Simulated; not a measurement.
# Ge in [Ar] 3d10 4s2 4p2: an all-electron calculation

Aim: the levels, the sizes of the orbitals and the parts of the energy of neutral germanium.

The numbers are computed with a radial shooting solver on a logarithmic mesh, Libxc functionals (scalar-relativistic Kohn-Sham, MS2 meta-GGA, spin-polarised, spherical densities, finite nucleus; open shells are filled with parallel spins first), except any that are marked as measured or tabulated.

## Step 1: The atom as given

```
element            : germanium (Z = 32)
charge             : 0
electrons          : 32
configuration      : [Ar] 3d10 4s2 4p2
nuclear rms radius : 4.0742 fm
```

Outer shells as boxes (Hund's rule):

Ge
```
[Ar] core
3d [↑↓][↑↓][↑↓][↑↓][↑↓]
4s [↑↓]
4p [↑ ][↑ ][  ]
```

## Step 2: Self-consistent calculation

Settings of this run:

```text
Z 32
configuration [Ar] 3d10 4s2 4p2 5s0 4d0 5p0 4f0
relativity scalar-relativistic
functional ms2,regtpss
spin polarised
nucleus finite rms 4.0742 fm
c 137.035999084
```

Launch:

```sh
$ python run_ks.py task.json out
```

The same process makes all the runs of this session.

Q: Predict the outcome of this run.

As calculated:

| quantity | value |
| --- | --- |
| total energy | -2098.89268 hartree |
| exchange-correlation share of it | 3.79 % |
| −T/E | 1.0181 |
| highest occupied level | 4p up, -4.529 eV |
| most extended occupied level | 4p up, <r> = 2.82 bohr |
| radius at density 0.001 e/bohr³ | 4.42 bohr |
| maxima of the radial density | 3 |
| ionisation energy, NIST | 7.899 (exp.) eV |

**Reading.** 4 principal shells are occupied and 3 maxima appear in the radial density; where shells overlap, one shows as a shoulder or not at all. −T/E is 1.018: with relativity the kinetic term as defined here no longer equals −E. Minus the highest eigenvalue, 4.529 eV, is 57 % of the tabulated ionisation energy (7.899 eV); the potential of a semilocal functional falls off too fast, so its top eigenvalue is too shallow. Open shells are spherical and high-spin; term and fine-structure splittings are not resolved.

**Sources of the measured values.**

From NIST: ionisation energy of Ge 7.89944 eV.

Cost: the run behind this needed 0.2 s of wall time on one thread of AMD EPYC 7R43. The host was shared with other jobs, which can slow a run.
